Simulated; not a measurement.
**CrCl+ (quintet): one geometry, many settings**

What do other methods and options give for CrCl+ (quintet) at this geometry, and how long do they take?

The runs use an electronic-structure code, Gaussian basis; the settings change from run to run.

23 further runs of the same task are left out: 9 for a known fault of the program, 6 that didn't finish, 8 set aside as unsound or not needed.

## Step 1: The system

The geometry is a PBE0/def2-TZVP stationary point (not a proven minimum) of the parent state, kept for this charge and spin.

2 atoms, charge 1, spin multiplicity 5.

Atoms are counted from 1 here; the program's logs count them from 0.

Bond lengths: Cr1–Cl2 2.202 Å.

## Step 2: CASSCF(8,7)/6-31G*

Contents of in.yaml:

```yaml
crystal:
  periodic: [false, false, false]
  atoms:
    - {symbol: Cr, position_ang: [0.000000, 0.000000, 0.000000]}
    - {symbol: Cl, position_ang: [0.000000, 0.000000, 2.201800]}
basis:
  gaussian: {orbitals: "6-31G*"}
total_charge: 1
magnetization: {spin_polarized: false, initial_magnetization: 4}
correlation: {active_space: {window: {electrons: 8, orbitals: 7}}}
```

Command:

```
$ dft run in.yaml --threads 1 --pin off --events-out ev --progress --plain --max-ram 2393MiB
```

Standard output:

```text
Functional definition: HF
  name "HF"
  cite "Fock, Z. Phys. 61, 126 (1930) doi:10.1007/BF01340294"
  parent pbe
  exchange = exact_x
  correlation = 0
482 factors; integrals over basis functions are off by at most 1.6e-3 eV
mean field evaluation 1: about -40881.3623 eV, gradient 2.8e1 eV
mean field evaluation 2: about -40881.3916 eV, gradient 2.8e1 eV
mean field evaluation 4: about -40884.0767 eV, gradient 9.0e0 eV
mean field evaluation 8: about -40884.4523 eV, gradient 1.2e0 eV
mean field evaluation 16: about -40884.5026 eV, gradient 1.1e0 eV
mean field evaluation 32: about -40885.0401 eV, gradient 1.4e-6 eV
mean field evaluation 64: about -40884.7855 eV, gradient 7.3e-1 eV
mean field evaluation 96: about -40885.0392 eV, gradient 9.0e-2 eV
mean field evaluation 128: about -40884.7634 eV, gradient 5.2e-4 eV
mean field evaluation 160: about -40879.4177 eV, gradient 4.9e-2 eV
mean field -40885.04010455 eV, -1502.4975109667 hartree, gradient 5.9e-6 eV, S^2 6.000000; 14 other end points of the search recorded, 0 dependent functions left out
reference -40885.04010455 eV, -1502.4975109667 hartree; 22, 18 occupied and 33, 37 virtual orbitals, 482 factors
state -40885.68183076 eV, -1502.5210939698 hartree
the orbitals are reached from a further start. From the first start the search ends at -40885.33705230 eV, -1502.5084235954 hartree
Total energy: -40885.68183076 eV, -1502.5210939698 hartree
```

Wall time 13 s (1 thread of Arm Neoverse V2, shared host).

From the report: 147 determinants; active occupations 2.00, 1.99, 1.00, 1.00, 1.00, 1.00, 0.01.

## Step 3: BCCD(T) on UHF/6-31G

Contents of in.yaml:

```yaml
crystal:
  periodic: [false, false, false]
  atoms:
    - {symbol: Cr, position_ang: [0.000000, 0.000000, 0.000000]}
    - {symbol: Cl, position_ang: [0.000000, 0.000000, 2.201800]}
basis:
  gaussian: {orbitals: 6-31G}
total_charge: 1
magnetization: {spin_polarized: true, initial_magnetization: 4}
correlation: {method: bccd_t, electrons: all, diis_vectors: 4}
scf: {omitted_lower_state_checks: [cluster_reference]}
output: {forces: true}
```

Launched as before.

Standard output, cut to the lines that bear on the results:

```text
Functional definition: HF
  name "HF"
  cite "Fock, Z. Phys. 61, 126 (1930) doi:10.1007/BF01340294"
  parent pbe
[...]
419 factors; integrals over basis functions are off by at most 4.6e-4 eV
[...]
mean field -40884.60768854 eV, -1502.4816199713 hartree, gradient 1.1e-6 eV, S^2 6.017817; 15 other end points of the search recorded, 0 dependent functions left out
reference -40884.60768854 eV, -1502.4816199713 hartree; 22, 18 occupied and 20, 24 virtual orbitals, 419 factors
second order -4.70837653 eV of doubles, -0.00000000 eV of singles
cycle   1  -5.02476740 eV  change   -3.2e-1 eV  update   8.7e-2
[...]
cycle  23  -5.24291374 eV  change   -7.1e-8 eV  update   7.5e-8
perturbative correction -0.17541547 eV, -0.0064463995 hartree
[...]
Total energy: -40890.02601774 eV, -1502.6807398969 hartree
Atom 0 at     0.000000     0.000000     0.000000 Å, force    -0.000000    -0.000000    -0.143689 eV/Å
Atom 1 at     0.000000     0.000000     2.201800 Å, force     0.000000     0.000000     0.143689 eV/Å
Dipole moment:     0.000000    -0.000000    -1.875492 e Å
Checks for a lower state left out: cluster_reference
```

It took 28 s on 1 thread of Arm Neoverse V2, shared host; peak memory 0.33 GiB.

From the report: ⟨S²⟩ of the determinant 6.018 (pure quintet: 6.00); correlation -5.4183 eV; largest double amplitude 0.04.

## Step 4: CCSD on ROHF/def2-mTZVP

Contents of in.yaml:

```yaml
crystal:
  periodic: [false, false, false]
  atoms:
    - {symbol: Cr, position_ang: [0.000000, 0.000000, 0.000000]}
    - {symbol: Cl, position_ang: [0.000000, 0.000000, 2.201800]}
basis:
  gaussian: {orbitals: def2-mTZVP}
total_charge: 1
magnetization: {spin_polarized: false, initial_magnetization: 4}
correlation: {method: ccsd, electrons: valence}
accuracy: high
scf: {lower_state_search: full}
```

Launched as before.

Standard output, cut to the lines that bear on the results:

```text
Functional definition: HF
  name "HF"
  cite "Fock, Z. Phys. 61, 126 (1930) doi:10.1007/BF01340294"
  parent pbe
[...]
964 factors; integrals over basis functions are off by at most 3.9e-9 eV
[...]
mean field -40888.50341260 eV, -1502.6247851901 hartree, gradient 1.5e-8 eV, S^2 6.000000; 22 other end points of the search recorded, 0 dependent functions left out
[...]
determinant -40888.50341260 eV, -1502.6247851901 hartree, with singles and doubles -40898.51616359 eV, -1502.9927470021 hartree
determinant -40888.21616147 eV, -1502.6142289056 hartree, with singles and doubles -40898.34100492 eV, -1502.9863100396 hartree
determinant -40887.84369521 eV, -1502.6005410230 hartree, with singles and doubles -40897.80221014 eV, -1502.9665096967 hartree
determinant -40888.50341260 eV, -1502.6247851901 hartree, with singles and doubles -40898.52975227 eV, -1502.9932463766 hartree
determinant -40888.21616147 eV, -1502.6142289056 hartree, with singles and doubles -40898.37209135 eV, -1502.9874524447 hartree
10 core orbitals not correlated: weight in the atoms' cores, before any rotation towards them, 1.000 or more for the frozen orbitals, at most 0.000 for the correlated occupied ones
reference -40888.50341260 eV, -1502.6247851901 hartree; 12, 8 occupied and 33, 37 virtual orbitals, 964 factors
second order -9.21430899 eV of doubles, -0.04094720 eV of singles
cycle   1  -10.02634002 eV  change   -3.6e-7 eV  update   3.8e-6
[...]
cycle  15  -10.02633854 eV  change  -4.0e-10 eV  update   1.2e-9
Total energy: -40898.52975114 eV, -1502.9932463352 hartree
```

It took 22 s on 1 thread of Arm Neoverse V2, shared host.

From the report: correlation -10.0263 eV; T1 0.033; largest double amplitude 0.03.

## Step 5: All runs side by side

```csv
level,correlated,functions,energy (eV),time
"CASSCF(8,7)/6-31G*",,55,-40885.6818,13 s
BCCD(T) on UHF/6-31G,all,42,-40890.0260,28 s
CCSD on ROHF/def2-mTZVP,valence,55,-40898.5298,22 s
```

## Step 6: What came out

| quantity | value |
| --- | --- |
| runs | 3 |
| quickest | CASSCF(8,7)/6-31G*, 13 s |
| slowest | BCCD(T) on UHF/6-31G, 28 s |

**Reading.** Total energies in different bases, with other cores or another treatment of relativity can't be set against each other. BCCD(T) on UHF/6-31G took 2 times as long as CASSCF(8,7)/6-31G*; the jobs differ in more than the method.
